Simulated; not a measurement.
# CoH (singlet): one geometry, many settings

What do other methods and options give for CoH (singlet) at this geometry, and how long do they take?

Program: an electronic-structure code, Gaussian basis. Level of theory: the settings change from run to run. These are calculated values, not measurements.

17 further runs of the same task are left out: 2 for a known fault of the program, 4 that didn't finish, 11 set aside as unsound or not needed.

**1. What is computed**

The geometry is a PBE0/def2-TZVP stationary point (not a proven minimum) of the parent state, kept for this charge and spin.

2 atoms, charge 0, spin multiplicity 1.

Atoms are counted from 1 here; the program's logs count them from 0.

Bond lengths: Co1–H2 1.524 Å.

As a file:

```
Co    0.0000    0.0000    0.0000
H     0.0000    0.0000    1.5242
```

**2. CCSDT on RHF/def2-SVP**

in.yaml reads:

```yaml
crystal:
  periodic: [false, false, false]
  atoms:
    - {symbol: Co, position_ang: [0.000000, 0.000000, 0.000000]}
    - {symbol: H, position_ang: [0.000000, 0.000000, 1.524200]}
basis:
  gaussian: {orbitals: def2-SVP}
magnetization: {spin_polarized: false}
correlation: {method: ccsdt, electrons: all, diis_vectors: 12}
```

Run with:

```bash
> dft run in.yaml --threads 1 --pin off --events-out ev --progress --plain --max-ram 2393MiB
```

Log:

```text
Functional definition: HF
  name "HF"
  cite "Fock, Z. Phys. 61, 126 (1930) doi:10.1007/BF01340294"
  parent pbe
  exchange = exact_x
  correlation = 0
629 factors; integrals over basis functions are off by at most 1.2e-7 eV
mean field evaluation 1: about -37578.4838 eV, gradient 8.9e1 eV
mean field evaluation 2: about -37578.4840 eV, gradient 8.9e1 eV
mean field evaluation 4: about -37592.2343 eV, gradient 1.9e1 eV
mean field evaluation 8: about -37593.8905 eV, gradient 2.9e-1 eV
mean field evaluation 16: about -37593.8926 eV, gradient 2.1e0 eV
mean field evaluation 32: about -37594.5590 eV, gradient 1.4e-6 eV
mean field evaluation 64: about -37594.5592 eV, gradient 3.6e-3 eV
mean field evaluation 96: about -37594.5590 eV, gradient 1.5e-6 eV
mean field evaluation 128: about -37594.3027 eV, gradient 1.0e0 eV
mean field evaluation 160: about -37593.7683 eV, gradient 1.7e1 eV
mean field evaluation 192: about -37594.5586 eV, gradient 3.2e-1 eV
mean field evaluation 224: about -37577.1440 eV, gradient 5.7e-1 eV
mean field evaluation 256: about -37578.5711 eV, gradient 4.5e-2 eV
mean field evaluation 288: about -37593.9636 eV, gradient 4.5e-4 eV
mean field evaluation 320: about -37594.5590 eV, gradient 7.3e-4 eV
mean field evaluation 352: about -37593.9563 eV, gradient 4.4e-1 eV
mean field evaluation 384: about -37589.3576 eV, gradient 4.5e0 eV
mean field evaluation 416: about -37586.4012 eV, gradient 2.7e-2 eV
mean field evaluation 448: about -37582.1306 eV, gradient 8.4e-4 eV
mean field evaluation 480: about -37585.9187 eV, gradient 1.0e0 eV
mean field evaluation 512: about -37588.4187 eV, gradient 1.1e-2 eV
mean field evaluation 544: about -37579.3077 eV, gradient 4.1e0 eV
mean field evaluation 576: about -37579.1354 eV, gradient 3.9e0 eV
mean field evaluation 608: about -37594.5585 eV, gradient 2.9e-1 eV
mean field evaluation 640: about -37570.4235 eV, gradient 8.2e1 eV
mean field evaluation 672: about -37594.5590 eV, gradient 3.9e-3 eV
mean field evaluation 704: about -37593.9634 eV, gradient 1.0e-1 eV
mean field evaluation 736: about -37578.5709 eV, gradient 4.5e-3 eV
mean field evaluation 768: about -37593.8906 eV, gradient 2.2e-3 eV
mean field -37594.55895470 eV, -1381.5745590779 hartree, gradient 1.3e-6 eV, S^2 0.000000; 16 other end points of the search recorded, 0 dependent functions left out; unrestricted orbitals would lower it
mean field evaluation 800: about -37597.1757 eV, gradient 4.0e-1 eV
mean field evaluation 832: about -37594.5590 eV, gradient 8.5e-3 eV
mean field evaluation 864: about -37596.2462 eV, gradient 6.0e0 eV
mean field evaluation 896: about -37596.2470 eV, gradient 5.9e0 eV
mean field evaluation 928: about -37597.0835 eV, gradient 4.4e-1 eV
mean field evaluation 960: about -37595.2961 eV, gradient 2.0e1 eV
mean field evaluation 992: about -37597.1868 eV, gradient 9.4e-2 eV
mean field evaluation 1024: about -37597.1578 eV, gradient 3.0e-1 eV
mean field evaluation 1056: about -37596.7204 eV, gradient 2.9e0 eV
mean field evaluation 1088: about -37597.1859 eV, gradient 6.6e-2 eV
mean field evaluation 1120: about -37597.1823 eV, gradient 5.9e-2 eV
mean field evaluation 1152: about -37594.9854 eV, gradient 1.5e1 eV
mean field evaluation 1184: about -37596.0710 eV, gradient 3.1e0 eV
mean field evaluation 1216: about -37597.1638 eV, gradient 6.5e-2 eV
mean field evaluation 1248: about -37597.1859 eV, gradient 6.1e-2 eV
mean field evaluation 1280: about -37594.1801 eV, gradient 1.6e0 eV
mean field evaluation 1312: about -37594.5101 eV, gradient 6.1e0 eV
determinant -37594.55895470 eV, -1381.5745590779 hartree, with singles and doubles -37604.91597823 eV, -1381.9551726726 hartree
determinant -37593.96358563 eV, -1381.5526796682 hartree, with singles and doubles -37604.19807731 eV, -1381.9287903001 hartree
determinant -37593.89088723 eV, -1381.5500080511 hartree, with singles and doubles -37603.73178917 eV, -1381.9116545273 hartree
determinant -37593.89059003 eV, -1381.5499971295 hartree, with singles and doubles -37603.71413642 eV, -1381.9110058007 hartree
unrestricted determinant -37597.19040025 eV, -1381.6712629183 hartree, S^2 1.9316
reference -37594.55895470 eV, -1381.5745590779 hartree; 14, 14 occupied and 22, 22 virtual orbitals, 629 factors
second order -10.39320284 eV of doubles, -0.00000000 eV of singles
cycle   1  -9.61847544 eV  change    7.7e-1 eV  update   1.6e-1
cycle   2  -10.21896993 eV  change   -6.0e-1 eV  update   1.3e-1
cycle   3  -10.68196864 eV  change   -4.6e-1 eV  update   5.0e-2
cycle   4  -10.84627950 eV  change   -1.6e-1 eV  update   4.4e-2
cycle   5  -10.80670960 eV  change    4.0e-2 eV  update   3.3e-2
cycle   6  -10.87661317 eV  change   -7.0e-2 eV  update   1.8e-2
cycle   7  -10.95012321 eV  change   -7.4e-2 eV  update   1.3e-2
cycle   8  -10.97446292 eV  change   -2.4e-2 eV  update   9.8e-3
cycle   9  -10.99177468 eV  change   -1.7e-2 eV  update   8.2e-3
cycle  10  -11.03085905 eV  change   -3.9e-2 eV  update   7.3e-3
cycle  11  -11.04399191 eV  change   -1.3e-2 eV  update   5.8e-3
cycle  12  -11.04916134 eV  change   -5.2e-3 eV  update   5.2e-3
cycle  13  -11.05433628 eV  change   -5.2e-3 eV  update   4.9e-3
cycle  14  -11.05829820 eV  change   -4.0e-3 eV  update   4.7e-3
cycle  15  -11.05972231 eV  change   -1.4e-3 eV  update   4.6e-3
cycle  16  -11.07646467 eV  change   -1.7e-2 eV  update   4.5e-3
cycle  17  -11.10077472 eV  change   -2.4e-2 eV  update   4.3e-3
cycle  18  -11.12633976 eV  change   -2.6e-2 eV  update   3.6e-3
cycle  19  -11.14007212 eV  change   -1.4e-2 eV  update   3.0e-3
cycle  20  -11.14401502 eV  change   -3.9e-3 eV  update   2.6e-3
cycle  21  -11.14874338 eV  change   -4.7e-3 eV  update   2.4e-3
cycle  22  -11.15507578 eV  change   -6.3e-3 eV  update   2.1e-3
cycle  23  -11.15571848 eV  change   -6.4e-4 eV  update   1.8e-3
cycle  24  -11.16514625 eV  change   -9.4e-3 eV  update   1.5e-3
cycle  25  -11.17070890 eV  change   -5.6e-3 eV  update   8.8e-4
cycle  26  -11.16665352 eV  change    4.1e-3 eV  update   6.0e-4
cycle  27  -11.16910636 eV  change   -2.5e-3 eV  update   4.4e-4
cycle  28  -11.16911304 eV  change   -6.7e-6 eV  update   2.9e-4
cycle  29  -11.16869153 eV  change    4.2e-4 eV  update   1.9e-4
cycle  30  -11.16915792 eV  change   -4.7e-4 eV  update   1.3e-4
cycle  31  -11.16953822 eV  change   -3.8e-4 eV  update   7.4e-5
cycle  32  -11.16961769 eV  change   -7.9e-5 eV  update   5.7e-5
cycle  33  -11.16968773 eV  change   -7.0e-5 eV  update   4.2e-5
cycle  34  -11.16967111 eV  change    1.7e-5 eV  update   3.1e-5
cycle  35  -11.16966658 eV  change    4.5e-6 eV  update   2.3e-5
cycle  36  -11.16966224 eV  change    4.3e-6 eV  update   1.6e-5
cycle  37  -11.16964043 eV  change    2.2e-5 eV  update   1.4e-5
cycle  38  -11.16963237 eV  change    8.1e-6 eV  update   1.1e-5
cycle  39  -11.16965005 eV  change   -1.8e-5 eV  update   8.8e-6
cycle  40  -11.16965286 eV  change   -2.8e-6 eV  update   6.7e-6
cycle  41  -11.16967635 eV  change   -2.3e-5 eV  update   4.9e-6
cycle  42  -11.16967462 eV  change    1.7e-6 eV  update   3.1e-6
cycle  43  -11.16967021 eV  change    4.4e-6 eV  update   2.1e-6
cycle  44  -11.16966429 eV  change    5.9e-6 eV  update   1.6e-6
cycle  45  -11.16966314 eV  change    1.2e-6 eV  update   1.1e-6
cycle  46  -11.16966548 eV  change   -2.3e-6 eV  update   7.4e-7
cycle  47  -11.16966581 eV  change   -3.3e-7 eV  update   5.6e-7
cycle  48  -11.16966729 eV  change   -1.5e-6 eV  update   4.4e-7
cycle  49  -11.16966767 eV  change   -3.8e-7 eV  update   3.3e-7
Total energy: -37605.72862237 eV, -1381.9850367936 hartree
```

Run time: 2.1 min. Hardware: 1 thread of AMD EPYC, shared host; peak memory 0.36 GiB.

From the report: correlation -11.1697 eV; T1 0.028; largest double amplitude 0.49.

**3. CCSD/cc-pVDZ**

in.yaml reads:

```yaml
crystal:
  periodic: [false, false, false]
  atoms:
    - {symbol: Co, position_ang: [0.000000, 0.000000, 0.000000]}
    - {symbol: H, position_ang: [0.000000, 0.000000, 1.524200]}
basis:
  gaussian: {orbitals: cc-pVDZ}
magnetization: {spin_polarized: true, initial_magnetization: 0}
hamiltonian: {xc: {name: PBE0}}
correlation: {method: ccsd, electrons: outside_noble_gas}
scf: {lower_state_search: full}
```

Same command.

Log:

```text
Functional definition: PBE0
  name "PBE0"
  cite "Adamo & Barone, J. Chem. Phys. 110, 6158 (1999) doi:10.1063/1.478522"
  cite "Perdew, Burke & Ernzerhof, Phys. Rev. Lett. 77, 3865 (1996) doi:10.1103/PhysRevLett.77.3865"
  parent pbe
  parameter a = 0.25
  parameter kappa = 0.804
  parameter beta = 0.06672455060314922
  exchange = (1 - a)*pbe_x(kappa = kappa, mu = beta*pi^2/3) + a*exact_x
  correlation = pbe_c(beta = beta)
509 factors; integrals over basis functions are off by at most 1.5e-3 eV
mean field evaluation 1: about -37614.2731 eV, gradient 9.2e1 eV
mean field evaluation 2: about -37614.2902 eV, gradient 9.2e1 eV
mean field evaluation 4: about -37611.6486 eV, gradient 9.2e1 eV
mean field evaluation 8: about -37633.6820 eV, gradient 3.1e-1 eV
mean field evaluation 16: about -37635.3701 eV, gradient 4.8e-1 eV
mean field evaluation 32: about -37635.4296 eV, gradient 1.8e-3 eV
mean field evaluation 64: about -37635.3778 eV, gradient 1.6e-3 eV
mean field evaluation 96: about -37635.3840 eV, gradient 2.8e0 eV
mean field evaluation 128: about -37635.3957 eV, gradient 3.1e-1 eV
mean field evaluation 160: about -37568.9244 eV, gradient 8.3e1 eV
mean field evaluation 192: about -37633.6480 eV, gradient 4.6e0 eV
mean field evaluation 224: about -37635.3722 eV, gradient 1.2e0 eV
mean field evaluation 256: about -37626.3495 eV, gradient 1.7e1 eV
mean field evaluation 288: about -37635.4167 eV, gradient 3.9e-1 eV
mean field evaluation 320: about -37635.4187 eV, gradient 4.1e-1 eV
mean field evaluation 352: about -37633.7443 eV, gradient 8.2e-1 eV
mean field evaluation 384: about -37635.4170 eV, gradient 2.0e-1 eV
mean field evaluation 416: about -37635.3778 eV, gradient 8.2e-5 eV
mean field -37635.42959144 eV, -1383.0765272751 hartree, gradient 7.7e-8 eV, S^2 1.001831; 20 other end points of the search recorded, 0 dependent functions left out
9 core orbitals not correlated: weight in the atoms' cores, before any rotation towards them, 1.000 or more for the frozen orbitals, at most 0.000 for the correlated occupied ones
reference -37601.98537383 eV, -1381.8474749470 hartree; 5, 5 occupied and 34, 34 virtual orbitals, 509 factors
second order -9.32065229 eV of doubles, -0.32050095 eV of singles
cycle   1  -7.69155984 eV  change     1.9e0 eV  update   1.9e-1
cycle   2  -8.40053059 eV  change   -7.1e-1 eV  update   1.3e-1
cycle   3  -8.51381104 eV  change   -1.1e-1 eV  update   2.7e-2
cycle   4  -8.55955116 eV  change   -4.6e-2 eV  update   2.1e-2
cycle   5  -8.60388485 eV  change   -4.4e-2 eV  update   1.7e-2
cycle   6  -8.67688106 eV  change   -7.3e-2 eV  update   1.3e-2
cycle   7  -8.72218011 eV  change   -4.5e-2 eV  update   9.0e-3
cycle   8  -8.74024614 eV  change   -1.8e-2 eV  update   5.7e-3
cycle   9  -8.75851355 eV  change   -1.8e-2 eV  update   4.1e-3
cycle  10  -8.76533140 eV  change   -6.8e-3 eV  update   3.1e-3
cycle  11  -8.76478498 eV  change    5.5e-4 eV  update   2.4e-3
cycle  12  -8.77107865 eV  change   -6.3e-3 eV  update   2.0e-3
cycle  13  -8.77264314 eV  change   -1.6e-3 eV  update   1.7e-3
cycle  14  -8.77349217 eV  change   -8.5e-4 eV  update   1.5e-3
cycle  15  -8.77469638 eV  change   -1.2e-3 eV  update   1.4e-3
cycle  16  -8.77449267 eV  change    2.0e-4 eV  update   1.3e-3
cycle  17  -8.77443336 eV  change    5.9e-5 eV  update   1.2e-3
cycle  18  -8.77477867 eV  change   -3.5e-4 eV  update   1.1e-3
cycle  19  -8.77610294 eV  change   -1.3e-3 eV  update   1.0e-3
cycle  20  -8.77718010 eV  change   -1.1e-3 eV  update   8.8e-4
cycle  21  -8.77846313 eV  change   -1.3e-3 eV  update   7.9e-4
cycle  22  -8.77903039 eV  change   -5.7e-4 eV  update   7.1e-4
cycle  23  -8.77954994 eV  change   -5.2e-4 eV  update   6.4e-4
cycle  24  -8.77959269 eV  change   -4.3e-5 eV  update   6.0e-4
cycle  25  -8.78001903 eV  change   -4.3e-4 eV  update   5.5e-4
cycle  26  -8.77995120 eV  change    6.8e-5 eV  update   5.0e-4
cycle  27  -8.77954413 eV  change    4.1e-4 eV  update   4.3e-4
cycle  28  -8.77939939 eV  change    1.4e-4 eV  update   3.5e-4
cycle  29  -8.77937715 eV  change    2.2e-5 eV  update   3.1e-4
cycle  30  -8.77928227 eV  change    9.5e-5 eV  update   2.5e-4
cycle  31  -8.77978353 eV  change   -5.0e-4 eV  update   1.9e-4
cycle  32  -8.78006405 eV  change   -2.8e-4 eV  update   1.4e-4
cycle  33  -8.78024763 eV  change   -1.8e-4 eV  update   1.1e-4
cycle  34  -8.78059137 eV  change   -3.4e-4 eV  update   8.3e-5
cycle  35  -8.78074550 eV  change   -1.5e-4 eV  update   6.3e-5
cycle  36  -8.78089844 eV  change   -1.5e-4 eV  update   4.8e-5
cycle  37  -8.78100435 eV  change   -1.1e-4 eV  update   3.8e-5
cycle  38  -8.78101805 eV  change   -1.4e-5 eV  update   2.9e-5
cycle  39  -8.78100658 eV  change    1.1e-5 eV  update   2.3e-5
cycle  40  -8.78101096 eV  change   -4.4e-6 eV  update   2.0e-5
cycle  41  -8.78098623 eV  change    2.5e-5 eV  update   1.8e-5
cycle  42  -8.78097652 eV  change    9.7e-6 eV  update   1.5e-5
cycle  43  -8.78096105 eV  change    1.5e-5 eV  update   1.4e-5
cycle  44  -8.78094010 eV  change    2.1e-5 eV  update   1.1e-5
cycle  45  -8.78093995 eV  change    1.5e-7 eV  update   9.0e-6
cycle  46  -8.78093558 eV  change    4.4e-6 eV  update   7.4e-6
cycle  47  -8.78094014 eV  change   -4.6e-6 eV  update   6.6e-6
cycle  48  -8.78094557 eV  change   -5.4e-6 eV  update   5.9e-6
cycle  49  -8.78095456 eV  change   -9.0e-6 eV  update   5.0e-6
cycle  50  -8.78095709 eV  change   -2.5e-6 eV  update   4.0e-6
WARN: the results are in doubt because among natural orbitals the method converges to other amplitudes
Total energy: -37610.76633092 eV, -1382.1701691683 hartree
In doubt: among natural orbitals the method converges to other amplitudes
```

Run time: 1.8 min. Hardware: 1 thread of AMD EPYC, shared host.

From the report: ⟨S²⟩ of the determinant 1.002 (pure singlet: 0.00); correlation -8.7810 eV; T1 0.041; largest double amplitude 0.15. The determinant is far from a pure spin state, so its energy mixes those of several spin states (harmless only where they are near-degenerate, as at dissociation). The orbitals are Kohn-Sham ones, so correlation energy and T1 don't compare with those on Hartree-Fock orbitals. Mind the lines of doubt at the end of the log.

[end of part 1 of 2]
